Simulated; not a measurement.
# ZrO2: a trial structure relaxed, part 3 of 3

Where does ZrO2 go from the start given, structure listed in a database for this formula (Pca2_1, No. 29)?

DFT r2SCAN, scalar-relativistic, plane waves, PAW. The steps go on from the part before.

### 4 Variant: mp_grid.grid [3, 5, 5]

Contents of input.yaml:

```yaml
crystal:
  lattice:
    - [5.2876638805, 0.0, 0.0]
    - [0.0, 5.0725184894, 0.0]
    - [0.0, 0.0, 5.0980192943]
  atoms:
    - { symbol: Zr, position: [0.0305392785, 0.7335769687, 0.7489125705] }
    - { symbol: Zr, position: [0.5305392785, 0.2664230313, 0.7489125705] }
    - { symbol: Zr, position: [0.9694607215, 0.2664230313, 0.2489125705] }
    - { symbol: Zr, position: [0.4694607215, 0.7335769687, 0.2489125705] }
    - { symbol: O, position: [0.2291338618, 0.4637300386, 0.5001809917] }
    - { symbol: O, position: [0.3656695709, 0.9324970685, 0.6069074278] }
    - { symbol: O, position: [0.8656695709, 0.0675029315, 0.6069074278] }
    - { symbol: O, position: [0.7291338618, 0.5362699614, 0.5001809917] }
    - { symbol: O, position: [0.1343304291, 0.9324970685, 0.1069074278] }
    - { symbol: O, position: [0.7708661382, 0.5362699614, 0.0001809917] }
    - { symbol: O, position: [0.6343304291, 0.0675029315, 0.1069074278] }
    - { symbol: O, position: [0.2708661382, 0.4637300386, 0.0001809917] }
basis:
  ecutwfc: 500
kpoints:
  mp_grid: { grid: [3, 5, 5] }
hamiltonian:
  xc: r2scan
scf:
  occupations: { method: gaussian, width: 0.02 }
output:
  forces: true
  eigenvalues: true
  stress: true
```

On the command line:

```console
> dft run input.yaml --threads 1 --pin off --max-ram 3072MiB --backend cpu --events-out ev --progress --plain --runs-dir out
```

Output (excerpt; [...] marks lines left out):

```text
Warning: RAYON_NUM_THREADS=1 ignored (pool sized by the plan → 1); use --threads N
[...]
Pseudopotentials: kind: paw
Pseudopotential: Zr, paw, valence charge 12, recommended cutoff 500 eV (meta_gga), Zr.paw
Pseudopotential: O, paw, valence charge 6, recommended cutoff 500 eV (meta_gga), O.paw
Functional definition: r2SCAN
[...]
Crystal: 12 atoms, lattice volume = 136.738 Å³
[...]
  atom   5  O      0.00385610     0.00219142    -0.00026227
  atom   6  O      0.00085377    -0.00312080     0.00063201
  atom   7  O      0.00085377     0.00312080     0.00063201
  atom   8  O      0.00385610    -0.00219142    -0.00026227
[...]
--- Stress (GPa, compression-positive) ---
       -0.011736       0.000000      -0.000000
        0.000000       0.022369       0.000000
       -0.000000       0.000000       0.034263
  P = ⅓ Tr σ = 0.0150 GPa (0.150 kbar)
--- Band table (eV; the first three rows and the last of 18) ---
[...]
```

Run time: 38 s. Hardware: 1 thread of Arm Neoverse V2, shared host; peak memory 0.63 GiB.

| run | ending | energy change | pressure (GPa) | gap (eV) | force (eV/Å) | cycles | time |
| --- | --- | --- | --- | --- | --- | --- | --- |
| step 3 | converged | 0 | 0.0 | 4.41 | 0.00 | - | 7.7 min |
| variant | converged | 0.0 meV/atom | 0.0 | 4.41 | 0.00 | 8 | 38 s |

Changing the k-point mesh leaves the energy as it was (0.0 meV/atom).

### 5 Results

The summary covers parts 1 to 3. Changes of volume or cell count from the first structure of part 1.

Formation energies count from the elements, computed with the same settings in runs not shown here.

| quantity | value |
| --- | --- |
| cell | a = 5.288 Å, b = 5.073 Å, c = 5.098 Å, α = 90.00°, β = 90.00°, γ = 90.00° |
| space group | Pca2_1 (No. 29) |
| volume | 11.39 Å³/atom |
| gap on the mesh | 4.41 eV |
| formation energy from the elements | -3.729 eV/atom |

In words: The space group stayed Pca2_1, and from the first guess the volume went from 11.40 to 11.39 Å³/atom. With -3.73 eV/atom it lies under the elements, which doesn't yet make it stable against other compounds of them.

The gaps are Kohn-Sham values of a semilocal functional, not quasiparticle or optical gaps. Such gaps usually fall short of the measured ones.
